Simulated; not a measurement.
# Li2ThN2: checks on the settings of a gradient run, part 3 of 3

More tests of how the quadrupolar parameters of Li2ThN2 respond to changes of cell, atoms or settings. The cell is a structure deposited in the COD. Its positions were relaxed in an earlier run. Planned: a check of shift; a check of method with width; a check of ecutrho_ratio with width with method; a check of method with width.

DFT, PBE, plane-wave PAW, default files, scalar-relativistic, as far as a step names no other. Earlier steps stand in the parts before.

### Step 5. Trying other settings (scf.occupations.method = tetrahedron_uncorrected, scf.occupations.width removed)

Input file input.yaml:

```yaml
crystal:
  lattice:
    - [6.397999769, 0.0, 0.0]
    - [-3.1989998845, 5.5408303334, 0.0]
    - [0.0, 0.0, 5.547]
  atoms:
    - { symbol: Li, position: [0.3677245144, 0.0570115433, 0.5898747549] }
    - { symbol: Li, position: [0.9429884567, 0.3107129712, 0.5898747549] }
    - { symbol: Li, position: [0.6892870288, 0.6322754856, 0.5898747549] }
    - { symbol: Li, position: [0.6322754856, 0.9429884567, 0.4101252451] }
    - { symbol: Li, position: [0.0570115433, 0.6892870288, 0.4101252451] }
    - { symbol: Li, position: [0.3107129712, 0.3677245144, 0.4101252451] }
    - { symbol: Th, position: [0.0, 0.0, 0.0] }
    - { symbol: Th, position: [0.3333333333, 0.6666666667, -0.0281569199] }
    - { symbol: Th, position: [0.6666666667, 0.3333333333, 1.0281569199] }
    - { symbol: "N", position: [0.3301992961, -0.0115775648, 0.2275160691] }
    - { symbol: "N", position: [1.0115775648, 0.341776861, 0.2275160691] }
    - { symbol: "N", position: [0.658223139, 0.6698007039, 0.2275160691] }
    - { symbol: "N", position: [0.6698007039, 1.0115775648, 0.7724839309] }
    - { symbol: "N", position: [-0.0115775648, 0.658223139, 0.7724839309] }
    - { symbol: "N", position: [0.341776861, 0.3301992961, 0.7724839309] }
kpoints:
  mp_grid: { grid: [5, 5, 5] }
scf:
  occupations: { method: tetrahedron_uncorrected }
hamiltonian:
  xc: pbe
  pseudopotentials: { kind: paw }
output:
  forces: true
  stress: true
  populations: true
  efg:
    quadrupole_moments_barn: { Li: -0.0401, "N": 0.02044 }
    contact_densities: true
```

Started as:

```
> dft run input.yaml --threads 1 --pin off --max-ram 3072MiB --backend cpu --events-out ev --progress --plain --runs-dir out
```

What it wrote:

```text
Warning: RAYON_NUM_THREADS=1 ignored (pool sized by the plan → 1); use --threads N
Th: projections on atomic orbitals take those of the free atom [Xe 4f14 5d10] 5f0 6s2 6p6 6d2 7s2, of charge +0.00 (hamiltonian.pseudopotentials.projection_atoms); the dataset's partial waves leave at most 9.8e-5 of an orbital's norm unspanned inside its sphere
band count auto-derived: 58 (N_el = 84.0; filled up to band 42; 57 by the electrons, moments and atoms)
Th: output.efg is read without spin–orbit coupling, which moves field gradients at and beside such atoms by some per cent and up to a factor of two; PAW files take it under magnetization.noncollinear and magnetization.spin_orbit
Engine: dft, aarch64-unknown-linux-gnu
Pseudopotentials: kind: paw
Pseudopotential: Li, paw, valence charge 3, recommended cutoff 420 eV (normal), Li.paw
Pseudopotential: Th, paw, valence charge 12, recommended cutoff 420 eV (normal), Th.paw
Pseudopotential: N, paw, valence charge 5, recommended cutoff 420 eV (normal), N.paw
Functional definition: PBE
  parameter kappa = 0.804
  parameter beta = 0.06672455060314922
  exchange = pbe_x(kappa = kappa, mu = beta*pi^2/3)
  correlation = pbe_c(beta = beta)
Crystal: 15 atoms, lattice volume = 196.642 Å³
Basis set: ecut = 420 eV, 3871 PW (Γ), exchange–correlation on 90×90×80 points (8 copies of the dense FFT grid, shifted against one another)
Bands: 58, of which v1, the nominal top of the filled ones, is band 42 counted from 1 (41 counted from 0)
Symmetry: 6 space group operations
Space group: P-3 (ITA 147), of the structure as read, at distance tolerance 5.8e-5 Å
k-points: 23 of 125
Non-local potential: Li, projectors of the file, l = 0: 3, l = 1: 2, l = 2: 1
Non-local potential: Th, projectors of the file, l = 0: 3, l = 1: 2, l = 2: 2, l = 3: 3
Non-local potential: N, projectors of the file, l = 0: 2, l = 1: 2, l = 2: 1
PAW form: soft (Blöchl's): semilocal exchange-correlation on the pseudo side does not see the compensation charge
PAW one-centre angular grid: Li, 110 points (default); XC on 64 Gauss nodes
PAW one-centre angular grid: Th, 590 points (default); XC on 64 Gauss nodes
PAW one-centre angular grid: N, 110 points (default); XC on 64 Gauss nodes
Initial density: superposition of atomic densities (neutral atoms: chi_scale 0, normalization atom), corrected by the library's trained network
Initial wavefunctions: pseudopotential atomic-orbital guess
Functional: x = pbe(κ = 0.804, μ = 0.2195149727645171), c = pbe(β = 0.06672455060314922)
SCF iter   1: F=—  HF=-43249.023582 eV  |F-HF|=—  |Δ(HF+E_count)|=         —  Δρ=2.18e-3  dr2=9.43e-3  ethr=1.77e-3  ⟨swp⟩=8.7  Hψ=5700  notcnv=0  defer=22
preconditioner: auto → Resta (q_TF=auto, 2.368 Å⁻¹)  ε∞=4.7  [insulator: Δε(μ)=2.192 eV  Ē_g=11.155 eV  n_scr=46 (ndim 8)  ℏωp=21.5 eV  f_vac=0.000  ε∞_Penn≈4.7]
SCF iter   2: F=—  HF=-43249.020511 eV  |F-HF|=—  |Δ(HF+E_count)|=   3.07e-3  Δρ=1.14e-3  dr2=2.54e-3  ethr=1.12e-5  ⟨swp⟩=2.8  Hψ=2380  notcnv=0  defer=232
SCF iter   3: F=—  HF=-43249.021335 eV  |F-HF|=—  |Δ(HF+E_count)|=   8.24e-4  Δρ=5.50e-4  dr2=7.05e-4  ethr=3.02e-6  ⟨swp⟩=3.0  Hψ=1775  notcnv=0  defer=232
SCF iter   4: F=—  HF=-43249.021271 eV  |F-HF|=—  |Δ(HF+E_count)|=   6.37e-5  Δρ=1.39e-4  dr2=2.96e-5  ethr=8.39e-7  ⟨swp⟩=2.8  Hψ=1828  notcnv=0  defer=232
SCF iter   5: F=—  HF=-43249.021418 eV  |F-HF|=—  |Δ(HF+E_count)|=   1.47e-4  Δρ=4.29e-5  dr2=5.87e-6  ethr=3.53e-8  ⟨swp⟩=3.1  Hψ=2089  notcnv=0  defer=232
SCF iter   6: F=—  HF=-43249.021418 eV  |F-HF|=—  |Δ(HF+E_count)|=   8.98e-7  Δρ=1.21e-5  dr2=5.10e-7  ethr=6.99e-9  ⟨swp⟩=2.4  Hψ=1667  notcnv=0  defer=232
SCF iter   7: F=-43249.021419 eV  HF=-43249.021419 eV  |F-HF|=1.14e-8  |Δ(HF+E_count)|=   1.16e-7  Δρ=3.56e-6  dr2=4.61e-8  ethr=1.19e-10  ⟨swp⟩=8.7  Hψ=5564  notcnv=0
SCF 1 converged in 7 iterations: F = -43249.021419 eV  dr2 = 4.61e-8
SCF converged after 7 iterations
Free energy (F): -43249.021419 eV
Harris-Foulkes:  -43249.021419 eV  (|F-HF|=1.14e-8)
Internal energy: -43249.021419 eV  (E = F + TS)
E sigma→0 (E₀):  -43249.021419 eV
Fermi energy:    9.413724 eV
--- Per-component energies (eV) ---
  E_band       = -446.605089
  E_kinetic    = 1597.099334
  E_local      = -2999.036276  (includes V_loc(G=0)·N_el)
  E_nonlocal   = 552.356202
  E_hartree    = 906.753044
  E_xc         = -1599.157634
  E_vxc        = -1083.344064  (∫ρ·V_xc dr)
  E_paw        = -37033.230864  (= ΣΔE_a)
  E_vpaw       = -327.181637  (= ΣTr[D̂ρ^β])
  E_aug_tail   = 0.000686  (compensation charges beyond the density's cutoff)
  E_ewald      = -4673.805912
  E_smearing   = -0.000000  (= −TS)
  E_closure    = -0.000000  (closes the sum)
  Σ components = -43249.021419   (vs F -43249.021419, Δ=0.00e0)
--- Forces (eV/Å), atoms counted from 1 ---
  atom   1  Li    -0.00552661    -0.00731723    -0.00860551
  atom   2  Li     0.00910021    -0.00112757    -0.00860551
  atom   3  Li    -0.00357360     0.00844480    -0.00860551
  atom   4  Li     0.00552661     0.00731723     0.00860551
  atom   5  Li    -0.00910021     0.00112757     0.00860551
  atom   6  Li     0.00357360    -0.00844480     0.00860551
  atom   7  Th     0.00000000     0.00000000     0.00000000
  atom   8  Th     0.00000000     0.00000000    -0.00596038
  atom   9  Th    -0.00000000    -0.00000000     0.00596038
  atom  10  N      0.01734234     0.00472283     0.00137138
  atom  11  N     -0.01276126     0.01265749     0.00137138
  atom  12  N     -0.00458108    -0.01738032     0.00137138
  atom  13  N     -0.01734234    -0.00472283    -0.00137138
  atom  14  N      0.01276126    -0.01265749    -0.00137138
  atom  15  N      0.00458108     0.01738032    -0.00137138
  max |Σ_I F_I| component: 1.06e-17 eV/Å
--- Stress (GPa, compression-positive) ---
        0.774786      -0.000000      -0.000000
        0.000000       0.774786       0.000000
       -0.000000       0.000000      -0.724504
  P = ⅓ Tr σ = 0.2750 GPa (2.750 kbar)
--- PAW observables at the nuclei: V_zz in 10²¹ V/m², potentials from the cell's mean, atoms counted from 1 ---
  atom   1  Li V_zz =    +0.245648   η = 0.9867   by run symmetry: allowed   C_q = -0.2382 MHz
            electrostatic potential = -174.520172 V   contact ρ = 94.667096 e/Å³
  atom   2  Li V_zz =    +0.245648   η = 0.9867   by run symmetry: allowed   C_q = -0.2382 MHz
            electrostatic potential = -174.520172 V   contact ρ = 94.667095 e/Å³
  atom   3  Li V_zz =    +0.245648   η = 0.9867   by run symmetry: allowed   C_q = -0.2382 MHz
            electrostatic potential = -174.520172 V   contact ρ = 94.667094 e/Å³
  atom   4  Li V_zz =    +0.245648   η = 0.9867   by run symmetry: allowed   C_q = -0.2382 MHz
            electrostatic potential = -174.520172 V   contact ρ = 94.667096 e/Å³
  atom   5  Li V_zz =    +0.245648   η = 0.9867   by run symmetry: allowed   C_q = -0.2382 MHz
            electrostatic potential = -174.520172 V   contact ρ = 94.667095 e/Å³
  atom   6  Li V_zz =    +0.245648   η = 0.9867   by run symmetry: allowed   C_q = -0.2382 MHz
            electrostatic potential = -174.520172 V   contact ρ = 94.667094 e/Å³
  atom   7  Th V_zz =   +32.911321   η = 0.0000   by run symmetry: allowed
            electrostatic potential = -20415.739350 V   contact ρ = 31074703.571191 e/Å³
  atom   8  Th V_zz =   +35.165587   η = 0.0000   by run symmetry: allowed
            electrostatic potential = -20415.978461 V   contact ρ = 31074709.846705 e/Å³
  atom   9  Th V_zz =   +35.165587   η = 0.0000   by run symmetry: allowed
            electrostatic potential = -20415.978461 V   contact ρ = 31074709.846705 e/Å³
  atom  10  N  V_zz =    -1.130563   η = 0.5444   by run symmetry: allowed   C_q = -0.5588 MHz
            electrostatic potential = -519.266126 V   contact ρ = 1416.146929 e/Å³
  atom  11  N  V_zz =    -1.130563   η = 0.5444   by run symmetry: allowed   C_q = -0.5588 MHz
            electrostatic potential = -519.266126 V   contact ρ = 1416.146929 e/Å³
  atom  12  N  V_zz =    -1.130563   η = 0.5444   by run symmetry: allowed   C_q = -0.5588 MHz
            electrostatic potential = -519.266126 V   contact ρ = 1416.146929 e/Å³
  atom  13  N  V_zz =    -1.130563   η = 0.5444   by run symmetry: allowed   C_q = -0.5588 MHz
            electrostatic potential = -519.266126 V   contact ρ = 1416.146929 e/Å³
  atom  14  N  V_zz =    -1.130563   η = 0.5444   by run symmetry: allowed   C_q = -0.5588 MHz
            electrostatic potential = -519.266126 V   contact ρ = 1416.146929 e/Å³
  atom  15  N  V_zz =    -1.130563   η = 0.5444   by run symmetry: allowed   C_q = -0.5588 MHz
            electrostatic potential = -519.266126 V   contact ρ = 1416.146929 e/Å³
--- Band table (eV; the first three rows and the last of 23) ---
  k-point 0: bands = ["-35.1862", "-35.1280", "-35.1280", "-35.1227", "-35.1227", "-35.0724", "-28.0227", "-27.8471", "-27.7853", "-7.1977", "-7.1977", "-7.1585", "-7.1585", "-7.1411", "-6.1514", "-6.1125", "-5.4477", "-5.4477", "-2.9868", "-1.6505", "-1.6505", "-1.5999", "-1.5999", "-0.9041", "5.9057", "6.6690", "6.7027", "7.1104", "7.1104", "7.2853", "7.2853", "7.3448", "7.3448", "8.3240", "8.3560", "8.3560", "8.3717", "8.3717", "8.7819", "8.7819", "9.3141", "9.4137", "11.7656", "11.8913", "12.4255", "12.7741", "13.0001", "13.0001", "13.0276", "13.0276", "13.8105", "13.8105", "13.9629", "13.9629", "14.0306", "14.0772", "14.0772", "14.0800"]
  k-point 1: bands = ["-35.1861", "-35.1280", "-35.1280", "-35.1227", "-35.1227", "-35.0725", "-28.0227", "-27.8471", "-27.7853", "-7.1980", "-7.1980", "-7.1582", "-7.1582", "-7.1499", "-6.1593", "-6.1203", "-5.4474", "-5.4474", "-2.9570", "-1.6603", "-1.6603", "-1.5975", "-1.5975", "-0.9303", "6.0709", "6.8977", "6.9315", "7.1568", "7.1568", "7.3531", "7.3531", "7.4242", "7.4242", "8.0357", "8.2833", "8.2833", "8.3226", "8.3226", "8.7296", "8.7296", "9.1435", "9.1847", "11.8737", "12.0585", "12.4537", "12.9843", "12.9843", "13.0043", "13.0043", "13.0099", "13.7548", "13.7548", "13.8197", "13.8690", "13.8929", "13.8929", "14.0799", "14.0799"]
  k-point 2: bands = ["-35.1860", "-35.1280", "-35.1280", "-35.1227", "-35.1227", "-35.0725", "-28.0227", "-27.8471", "-27.7852", "-7.1985", "-7.1985", "-7.1639", "-7.1579", "-7.1579", "-6.1721", "-6.1330", "-5.4470", "-5.4470", "-2.9074", "-1.6740", "-1.6740", "-1.5957", "-1.5957", "-0.9746", "6.5473", "7.2162", "7.2162", "7.3475", "7.4108", "7.4536", "7.5339", "7.5339", "7.5779", "7.5779", "8.1102", "8.1102", "8.2113", "8.2113", "8.6562", "8.6562", "8.6607", "8.7523", "12.2157", "12.3829", "12.5631", "12.9323", "12.9323", "12.9832", "12.9832", "13.1124", "13.2958", "13.6316", "13.6316", "13.7516", "13.8278", "13.8278", "14.0820", "14.0820"]
  k-point 22: bands = ["-35.1644", "-35.1618", "-35.1511", "-35.1010", "-35.0911", "-35.0906", "-27.9950", "-27.8409", "-27.8208", "-7.6723", "-7.2537", "-7.2214", "-6.6115", "-6.5747", "-6.3334", "-5.8299", "-5.8082", "-5.7640", "-2.6847", "-2.2072", "-2.2017", "-1.1997", "-1.1802", "-0.8117", "6.1653", "6.4964", "6.5341", "6.8373", "6.8742", "6.9736", "7.4385", "7.4470", "7.4982", "8.1596", "8.1655", "8.4521", "8.7413", "8.7732", "8.8844", "8.9510", "9.0603", "9.1476", "12.0393", "12.3388", "12.3766", "12.6081", "12.7317", "12.9007", "13.3515", "13.4332", "13.4885", "13.6348", "13.7508", "13.7717", "13.9985", "14.0313", "14.0501", "14.1329"]
--- Löwdin populations: 15 sites ---
  site symbol       q [e]
     0     Li      2.3293
     1     Li      2.3293
     2     Li      2.3293
     3     Li      2.3293
     4     Li      2.3293
     5     Li      2.3293
     6     Th     11.3506
     7     Th     11.4256
     8     Th     11.4256
     9      N      5.8712
    10      N      5.8712
    11      N      5.8712
    12      N      5.8712
    13      N      5.8712
    14      N      5.8712
  spilling = 0.007089 (of n_electrons = 84.000000)
```

It took 22 s on 1 thread of Arm Neoverse V2, shared host; peak memory 0.65 GiB.

State: gap on the mesh 2.21 eV, largest force 0.018 eV/Å, pressure 0.3 GPa.

Against step 1 (V_zz in 10²¹ V/m²):

```csv
site,atoms,"V_zz, PBE relaxed","V_zz, new settings","η, PBE relaxed","η, new settings"
Li,"1, 2, 3, …",0.25,0.25,0.99,0.99
Th7,7,32.9,32.9,0.00,0.00
Th8,"8, 9",35.2,35.2,0.00,0.00
N,"10, 11, 12, …",-1.13,-1.13,0.54,0.54
```

The sizes of the gradients above 0.15 moved by less than 0.1 % at any site. The free energy stayed within 0.1 meV/atom.

### Step 6. What came out

This closing draws on all 3 parts.

| quantity | value |
| --- | --- |
| state (step 1) | gap on the mesh 2.21 eV, largest force 0.018 eV/Å, pressure 0.3 GPa |
| V_zz by site, step 1 (10²¹ V/m²) | Li 0.25, Th7 32.9, Th8 35.2, N -1.13 |
| largest C_Q in size, step 1 | 0.559 MHz, ¹⁴N at N |
| step 3 (scf.occupations.method = gaussian, scf.occupations.width = 0.15) against step 1 | less than 0.1 % at any site |
| step 4 (basis.ecutrho_ratio = 12, scf.occupations.width removed, scf.occupations.method = tetrahedron_uncorrected) against step 1 | less than 0.1 % at any site |
| step 5 (scf.occupations.method = tetrahedron_uncorrected, scf.occupations.width removed) against step 1 | less than 0.1 % at any site |

What this shows: The largest gradient sits at Th8 (6 N at 2.44–2.51 Å). Spin–orbit coupling is left out, which shifts gradients on Th by tens of per cent. In separate tests V_zz from these PAW files lay typically within 2 to 3 % of all-electron values, with misses above 10 % on Li. The gap, too, lacks spin–orbit coupling.

These are semilocal Kohn-Sham gaps, which aren't the measured quantity. Such gaps usually fall short of the measured ones.
